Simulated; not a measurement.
# CdAu: single points about a listed cell, part 2 of 2

Aim: see how energy, forces, stress and gap of CdAu answer to moves of single atoms, random distortions, further strains and shifts, swapped elements. Nothing is relaxed unless a step says so.

DFT PBE, scalar-relativistic, plane waves, PAW. Earlier steps stand in the parts before.

## Step 6: A single atom displaced

The COD cell was measured well above room temperature, so it is larger than a cold one.

What differs from the listed cell: atom 2 (Au) moved by 0.15 Å.

The input, input.yaml:

```yaml
crystal:
  lattice:
    - [3.34, 0.0, 0.0]
    - [0.0, 3.34, 0.0]
    - [0.0, 0.0, 3.34]
  atoms:
    - { symbol: Cd, position: [0.5, 0.5, 0.5] }
    - { symbol: Au, position: [0.0449101796, 0.0, 0.0] }
basis:
  ecutwfc: 420
kpoints:
  mp_grid: { grid: [12, 12, 12] }
hamiltonian:
  xc: pbe
scf:
  occupations: { method: gaussian, width: 0.1 }
output:
  forces: true
  stress: true
  eigenvalues: true
```

The run is started by

```bash
$ dft run input.yaml --threads 1 --pin off --max-ram 1331MiB --backend cpu --events-out ev --progress --plain --runs-dir out
```

The log of the run, shortened:

```text
Warning: RAYON_NUM_THREADS=1 ignored (pool sized by the plan → 1); use --threads N
[...]
Pseudopotentials: kind: paw
Pseudopotential: Cd, paw, valence charge 20, recommended cutoff 420 eV (normal), Cd.paw
Pseudopotential: Au, paw, valence charge 19, recommended cutoff 420 eV (normal), Au.paw
Functional definition: PBE
[...]
Crystal: 2 atoms, lattice volume = 37.260 Å³
Basis set: ecut = 420 eV, 739 PW (Γ), exchange–correlation on 48×48×48 points (8 copies of the dense FFT grid, shifted against one another)
Bands: 24, of which v1, the nominal top of the filled ones, is band 20 counted from 1 (19 counted from 0)
Symmetry: 8 space group operations
Space group: P4mm (ITA 99), of the structure as read, at distance tolerance 3.3e-5 Å
k-points: 196 of 1728 (time reversal used)
[...]
SCF iter   1: F=—  HF=-21404.074585 eV  |F-HF|=—  |Δ(HF+E_count)|=         —  Δρ=2.09e-3  dr2=1.66e-3  ethr=1.77e-3  ⟨swp⟩=5.4  Hψ=18194  notcnv=0
[...]
SCF iter   6: F=-21404.075165 eV  HF=-21404.075165 eV  |F-HF|=6.55e-11  |Δ(HF+E_count)|=   1.47e-8  Δρ=4.72e-6  dr2=4.41e-9  ethr=2.56e-10  ⟨swp⟩=5.0  Hψ=15172  notcnv=0
[...]
SCF converged after 6 iterations
Free energy (F): -21404.075165 eV
[...]
E sigma→0 (E₀):  -21404.073734 eV
Entropy (-TS):   -0.002862 eV (-1.431 meV/atom)
Fermi energy:    18.161062 eV
[...]
--- Forces (eV/Å), atoms counted from 1 ---
  atom   1  Cd     0.59507263     0.00000000     0.00000000
  atom   2  Au    -0.59505070    -0.00000000     0.00000000
[...]
--- Stress (GPa, compression-positive) ---
        4.788502      -0.000000       0.000000
       -0.000000       5.709780       0.000000
        0.000000       0.000000       5.709780
  P = ⅓ Tr σ = 5.4027 GPa (54.027 kbar)
--- Band table (eV; the first three rows and the last of 196) ---
  k-point 0: bands = ["-87.7560", "-84.7696", "-45.8256", "-45.8253", "-45.8253", "-39.1953", "-39.1953", "-39.1893", "8.4842", "8.6207", "8.6444", "9.3364", "9.3613", "9.3613", "13.1113", "13.1521", "14.4217", "14.4217", "14.4424", "22.8738", "22.8738", "22.9806", "26.1355", "29.7664"]
[...]
```

Wall time 11 s (1 thread of an Arm CPU, shared host); peak memory 0.5 GiB.

## Step 7: Substitution of an element, cell strained: Cd → Mg, first probe

The change: Mg takes all sites of Cd, and lengths are scaled by 0.994 as a first guess of the size; strain xx, yy, zz, yz, xz, xy = -3.0, -3.0, -3.0, +0.0, +0.0, +0.0 %.

The input, input.yaml:

```yaml
crystal:
  lattice:
    - [3.2204328669, 0.0, 0.0]
    - [0.0, 3.2204328669, 0.0]
    - [0.0, 0.0, 3.2204328669]
  atoms:
    - { symbol: Mg, position: [0.5, 0.5, 0.5] }
    - { symbol: Au, position: [0.0, 0.0, 0.0] }
basis:
  ecutwfc: 420
kpoints:
  mp_grid: { grid: [6, 6, 6] }
hamiltonian:
  xc: pbe
scf:
  occupations: { method: gaussian, width: 0.1 }
output:
  forces: true
  stress: true
  eigenvalues: true
```

The run is started by

```bash
$ dft run input.yaml --threads 1 --pin off --max-ram 1331MiB --backend cpu --events-out ev --progress --plain --runs-dir out
```

The log of the run, shortened:

```text
Warning: RAYON_NUM_THREADS=1 ignored (pool sized by the plan → 1); use --threads N
[...]
[... 1 set-up line as earlier in the session ...]
Pseudopotential: Mg, paw, valence charge 10, recommended cutoff 420 eV (normal), Mg.paw
[... 2 set-up lines as earlier in the session ...]
[...]
Crystal: 2 atoms, lattice volume = 33.400 Å³
Basis set: ecut = 420 eV, 619 PW (Γ), exchange–correlation on 48×48×48 points (8 copies of the dense FFT grid, shifted against one another)
Bands: 19, of which v1, the nominal top of the filled ones, is band 15 counted from 1 (14 counted from 0)
[... 1 set-up line as earlier in the session ...]
Space group: Pm-3m (ITA 221), of the structure as read, at distance tolerance 3.2e-5 Å
k-points: 20 of 216
[...]
SCF iter   1: F=—  HF=-15074.245399 eV  |F-HF|=—  |Δ(HF+E_count)|=         —  Δρ=1.49e-3  dr2=8.05e-4  ethr=1.77e-3  ⟨swp⟩=4.8  Hψ=1586  notcnv=0
[...]
SCF iter   6: F=-15074.246358 eV  HF=-15074.246358 eV  |F-HF|=1.67e-10  |Δ(HF+E_count)|=  6.08e-10  Δρ=1.46e-6  dr2=3.15e-10  ethr=6.13e-11  ⟨swp⟩=3.2  Hψ=1322  notcnv=0
[...]
SCF converged after 6 iterations
Free energy (F): -15074.246358 eV
[...]
E sigma→0 (E₀):  -15074.244406 eV
Entropy (-TS):   -0.003904 eV (-1.952 meV/atom)
Fermi energy:    15.089759 eV
[...]
--- Forces (eV/Å), atoms counted from 1 ---
  atom   1  Mg     0.00000000    -0.00000000     0.00000000
  atom   2  Au    -0.00000000    -0.00000000     0.00000000
[...]
--- Stress (GPa, compression-positive) ---
        8.221060      -0.000000       0.000000
       -0.000000       8.221060       0.000000
       -0.000000       0.000000       8.221060
  P = ⅓ Tr σ = 8.2211 GPa (82.211 kbar)
--- Band table (eV; the first three rows and the last of 20) ---
  k-point 0: bands = ["-91.1709", "-60.6692", "-42.5833", "-42.5833", "-42.5833", "-27.4167", "-27.4167", "-27.4167", "5.6478", "9.0320", "9.0320", "10.9276", "10.9276", "10.9276", "20.5806", "20.5806", "20.5806", "24.1163", "24.1163"]
[...]
```

Run time: 0.87 s. Hardware: 1 thread of an Arm CPU, shared host; peak memory 0.33 GiB.

## Step 8: One element swapped, cell strained: Cd → Mg

input.yaml, as its differences from that of step 7:

```diff
@@ -11,3 +11,3 @@
 kpoints:
-  mp_grid: { grid: [6, 6, 6] }
+  mp_grid: { grid: [14, 14, 14] }
 hamiltonian:
@@ -20 +20,2 @@
   eigenvalues: true
+  populations: true
```

The run is started by

```bash
$ dft run input.yaml --threads 1 --pin off --max-ram 1331MiB --backend cpu --events-out ev --progress --plain --runs-dir out
```

The log of the run, shortened:

```text
Warning: RAYON_NUM_THREADS=1 ignored (pool sized by the plan → 1); use --threads N
[...]
[... 4 set-up lines as earlier in the session ...]
[...]
Crystal: 2 atoms, lattice volume = 33.400 Å³
Basis set: ecut = 420 eV, 619 PW (Γ), exchange–correlation on 48×48×48 points (8 copies of the dense FFT grid, shifted against one another)
Bands: 19, of which v1, the nominal top of the filled ones, is band 15 counted from 1 (14 counted from 0)
[... 2 set-up lines as earlier in the session ...]
k-points: 120 of 2744
[...]
SCF iter   1: F=—  HF=-15074.290869 eV  |F-HF|=—  |Δ(HF+E_count)|=         —  Δρ=1.25e-3  dr2=6.54e-4  ethr=1.77e-3  ⟨swp⟩=4.9  Hψ=9574  notcnv=0
[...]
SCF converged after 6 iterations
Free energy (F): -15074.291842 eV
[...]
E sigma→0 (E₀):  -15074.290160 eV
Entropy (-TS):   -0.003364 eV (-1.682 meV/atom)
Fermi energy:    15.078996 eV
[...]
--- Forces (eV/Å), atoms counted from 1 ---
  atom   1  Mg     0.00000000    -0.00000000    -0.00000000
  atom   2  Au     0.00000000    -0.00000000    -0.00000000
[...]
--- Stress (GPa, compression-positive) ---
        7.769573       0.000000       0.000000
        0.000000       7.769573       0.000000
        0.000000       0.000000       7.769573
  P = ⅓ Tr σ = 7.7696 GPa (77.696 kbar)
--- Band table (eV; the first three rows and the last of 120) ---
  k-point 0: bands = ["-91.1732", "-60.6685", "-42.5862", "-42.5862", "-42.5862", "-27.4159", "-27.4159", "-27.4159", "5.6468", "9.0290", "9.0290", "10.9245", "10.9245", "10.9245", "20.5805", "20.5805", "20.5805", "24.1147", "24.1147"]
[...]
--- Löwdin populations: 2 sites ---
  site symbol       q [e]
     0     Mg      9.0898
     1     Au     19.3200
  spilling = 0.020352 (of n_electrons = 29.000000)
```

It took 3.9 s on 1 thread of an Arm CPU, shared host; peak memory 0.39 GiB.

Per atom:

| atom | Löwdin electrons |
| --- | --- |
| Mg1 | 9.09 |
| Au2 | 19.32 |

The Löwdin counts miss 0.59 of the 29 electrons, which the atomic orbitals do not span, so they are no charges.

## Step 9: A distortion of lower symmetry

Against the listed cell: strain xx, yy, zz, yz, xz, xy = -2.0, -2.0, -2.0, -1.0, -1.0, -1.0 %.

The input, input.yaml:

```yaml
crystal:
  lattice:
    - [3.2745026, -0.0334, -0.0334]
    - [-0.0334, 3.2745026, -0.0334]
    - [-0.0334, -0.0334, 3.2745026]
  atoms:
    - { symbol: Cd, position: [0.5, 0.5, 0.5] }
    - { symbol: Au, position: [0.0, 0.0, 0.0] }
basis:
  ecutwfc: 420
kpoints:
  mp_grid: { grid: [12, 12, 12] }
hamiltonian:
  xc: pbe
scf:
  occupations: { method: gaussian, width: 0.1 }
output:
  forces: true
  stress: true
  eigenvalues: true
  populations: true
```

The run is started by

```bash
$ dft run input.yaml --threads 1 --pin off --max-ram 1331MiB --backend cpu --events-out ev --progress --plain --runs-dir out
```

The log of the run, shortened:

```text
Warning: RAYON_NUM_THREADS=1 ignored (pool sized by the plan → 1); use --threads N
[...]
[... 4 set-up lines as earlier in the session ...]
[...]
Crystal: 2 atoms, lattice volume = 35.099 Å³
Basis set: ecut = 420 eV, 703 PW (Γ), exchange–correlation on 48×48×48 points (8 copies of the dense FFT grid, shifted against one another)
Bands: 24, of which v1, the nominal top of the filled ones, is band 20 counted from 1 (19 counted from 0)
Symmetry: 12 space group operations
Space group: R-3m (ITA 166), of the structure as read, at distance tolerance 3.3e-5 Å
k-points: 189 of 1728
[...]
SCF iter   1: F=—  HF=-21403.996970 eV  |F-HF|=—  |Δ(HF+E_count)|=         —  Δρ=2.63e-3  dr2=2.62e-3  ethr=1.77e-3  ⟨swp⟩=5.3  Hψ=17400  notcnv=0
[...]
SCF iter   6: F=-21403.997128 eV  HF=-21403.997128 eV  |F-HF|=1.35e-10  |Δ(HF+E_count)|=   1.78e-8  Δρ=5.27e-6  dr2=4.84e-9  ethr=2.56e-10  ⟨swp⟩=5.2  Hψ=14606  notcnv=0
[...]
SCF converged after 6 iterations
Free energy (F): -21403.997128 eV
[...]
E sigma→0 (E₀):  -21403.995803 eV
Entropy (-TS):   -0.002650 eV (-1.325 meV/atom)
Fermi energy:    19.614237 eV
[...]
--- Forces (eV/Å), atoms counted from 1 ---
  atom   1  Cd     0.00000000    -0.00000000     0.00000000
  atom   2  Au     0.00000000    -0.00000000     0.00000000
[...]
--- Stress (GPa, compression-positive) ---
       12.839586       1.673935       1.673935
        1.673935      12.839586       1.673935
        1.673935       1.673935      12.839586
  P = ⅓ Tr σ = 12.8396 GPa (128.396 kbar)
--- Band table (eV; the first three rows and the last of 189) ---
[... band rows left out ...]
[...]
--- Löwdin populations: 2 sites ---
  site symbol       q [e]
     0     Cd     19.1714
     1     Au     19.1793
  spilling = 0.016650 (of n_electrons = 39.000000)
```

It took 7.3 s on 1 thread of an Arm CPU, shared host; peak memory 0.45 GiB.

Site by site:

| atom | Löwdin electrons |
| --- | --- |
| Cd1 | 19.17 |
| Au2 | 19.18 |

The Löwdin counts miss 0.65 of the 39 electrons, which the atomic orbitals do not span, so they are no charges.

## Step 10: Summary of results

This closing draws on all 2 parts.

```
step                                               case  energy (meV/atom)  pressure (GPa)  largest force (eV/Å)  gap on the mesh (eV)
   2                     a distortion of lower symmetry               +0.0             5.7                  0.00                  0.00
   3                 a random distortion, cell strained               -2.9             3.9                  0.27                  0.00
   5  substitution of an element, cell strained: Au → W                n/a           -18.2                  0.00                  0.00
   6                            a single atom displaced               +9.3             5.4                  0.60                  0.00
   8        one element swapped, cell strained: Cd → Mg                n/a             7.8                  0.00                  0.00
   9                     a distortion of lower symmetry              +48.2            12.8                  0.00                  0.00
```

Energies are counted from step 2, with the smearing taken to zero. Other atoms or functionals have another zero of energy (n/a). A gap of 0.00 means none on the mesh at this level.

Among the distorted cells of the listed formula and level the largest force, 0.60 eV/Å, comes in step 6, shared by 2 atoms. The pressure is 12.8 GPa in the smallest cell and 3.9 GPa in the largest; between them shape and moved atoms count too. The distorted cells of the listed formula and level show no gap on the mesh. The runs treat Au, W without spin-orbit coupling.
